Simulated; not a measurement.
# Ga₂S (singlet): trial inputs and their diagnosis at a displaced geometry (v2)

3 inputs are run for Ga₂S (singlet) as typed; the log has to tell whether the result can be used and what must change.

Program: an electronic-structure code, Gaussian basis. Level of theory: the settings change from run to run. These are calculated values, not measurements.

20 further runs of the same task are left out: 6 for a known fault of the program, 10 that didn't finish, 4 set aside as unsound or not needed.

**1. What is computed**

The geometry is a PBE0/def2-TZVP stationary point (not a proven minimum) with its atoms shifted at random (size 0.100 Å). No spin-orbit coupling is included. The filled d shell of Ga may be among the frozen orbitals whatever the setting's name suggests; the logs give the count.

3 atoms, charge 0, spin multiplicity 1.

Atoms are counted from 1 here; the program's logs count them from 0.

Bond lengths: Ga1–S2 2.258 Å, S2–Ga3 2.274 Å. Angles: Ga1–S2–Ga3 173.8°.

**2. Try 1**

Input file in.yaml:

```yaml
crystal:
  periodic: [false, false, false]
  atoms:
    - {symbol: Ga, position_ang: [0.084376, 0.005225, 2.258998]}
    - {symbol: S, position_ang: [-0.080498, 0.013599, 0.006591]}
    - {symbol: Ga, position_ang: [-0.003878, -0.018825, -2.265589]}
basis:
  gaussian: {orbitals: cc-pVDZ}
magnetization: {spin_polarized: false}
correlation: {method: mp2, frozen_orbitals: {Ga: 9}}
scf: {lower_state_search: light}
output: {forces: true}
```

Launch:

```
$ dft run in.yaml --threads 1 --pin off --events-out ev --progress --plain --max-ram 2393MiB
```

Standard output:

```text
Functional definition: HF
  name "HF"
  cite "Fock, Z. Phys. 61, 126 (1930) doi:10.1007/BF01340294"
  parent pbe
  exchange = exact_x
  correlation = 0
Error: "frozen_orbitals" has no count for S
```

Wall time 0.03 s (1 thread of Arm Neoverse V1, shared host).

**Diagnosis.** The run was refused. The frozen-orbital counts are incomplete or too large. To mend it, leave frozen_orbitals out, or give each element a count that its core has.

**3. Try 2**

Input file in.yaml:

```yaml
crystal:
  periodic: [false, false, false]
  atoms:
    - {symbol: Ga, position_ang: [0.084376, 0.005225, 2.258998]}
    - {symbol: S, position_ang: [-0.080498, 0.013599, 0.006591]}
    - {symbol: Ga, position_ang: [-0.003878, -0.018825, -2.265589]}
basis:
  gaussian: {orbitals: STO-3G}
correlation: {active_space: {ras: {orbitals: [39, 0, 6], electrons: 78, max_holes: 2, max_particles: 2}, fixed_orbitals: true}}
symmetry: c1
```

Launched as before.

Standard output:

```text
Error: YAML parse error: error: line 10 column 1: unknown field `symmetry`, expected one of crystal, accuracy, basis, kpoints, hamiltonian, magnetization, projection, total_charge, correlation, batch, efield, external_charges, scf, relax, neb, saddle, md, ramp, phonons, dielectric, real_time, elastic, magnetic_configurations, gw, evaluate, workflow, output, checkpoint, execution
  --> <input>:10:1
   |
 8 |   gaussian: {orbitals: STO-3G}
 9 | correlation: {active_space: {ras: {orbitals: [39, 0, 6], electron…
10 | symmetry: c1
   | ^ unknown field `symmetry`, expected one of crystal, accuracy, basis, kpoints, hamiltonian, magnetization, projection, total_charge, correlation, batch, efield, external_charges, scf, relax, neb, saddle, md, ramp, phonons, dielectric, real_time, elastic, magnetic_configurations, gw, evaluate, workflow, output, checkpoint, execution
```

It took 0.03 s on 1 thread of Arm Neoverse V1, shared host.

**Diagnosis.** The run was refused. The input holds a key that the program doesn't read here. To mend it, remove it or spell it as the reference does.

**4. Try 3**

Input file in.yaml:

```yaml
crystal:
  periodic: [false, false, false]
  atoms:
    - {symbol: Ga, position_ang: [0.084376, 0.005225, 2.258998]}
    - {symbol: S, position_ang: [-0.080498, 0.013599, 0.006591]}
    - {symbol: Ga, position_ang: [-0.003878, -0.018825, -2.265589]}
basis:
  gaussian: {orbitals: cc-pVDZ}
correlation: {active_space: {ras: {orbitals: [16, 0, 33], electrons: 29, max_holes: 2, max_particles: 2}, fixed_orbitals: true}}
output: {forces: true}
```

Same command.

Standard output:

```text
Functional definition: HF
  name "HF"
  cite "Fock, Z. Phys. 61, 126 (1930) doi:10.1007/BF01340294"
  parent pbe
  exchange = exact_x
  correlation = 0
840 factors; integrals over basis functions are off by at most 4.7e-4 eV
mean field evaluation 1: about -115485.0024 eV, gradient 1.9e1 eV
mean field evaluation 2: about -115485.0526 eV, gradient 1.9e1 eV
mean field evaluation 4: about -115486.4611 eV, gradient 1.0e0 eV
mean field evaluation 8: about -115486.4751 eV, gradient 2.3e-3 eV
mean field -115486.47511831 eV, -4244.0496810536 hartree, gradient 2.4e-6 eV, S^2 0.000000; 0 other end points of the search recorded, 0 dependent functions left out
reference -115486.47511831 eV, -4244.0496810536 hartree; 39, 39 occupied and 33, 33 virtual orbitals, 840 factors
Error: 29 electrons in 49 orbitals form no window around the highest filled level of the reference
```

Wall time 1.6 s (1 thread of Arm Neoverse V1, shared host).

What is wrong: The run stopped with an error. The electron count of the restricted space is wrong. Cure: count the correlated electrons again.

**5. Summary**

| try | level | ended | cause | time |
| --- | --- | --- | --- | --- |
| 1 | MP2 on RHF/cc-pVDZ | refused | the frozen-orbital counts are incomplete or too large | 0.03 s |
| 2 | CISD/STO-3G | refused | the input holds a key that the program doesn't read here | 0.03 s |
| 3 | CISD/cc-pVDZ | stopped by an error | the electron count of the restricted space is wrong | 1.6 s |

2 refused, 1 stopped by an error.
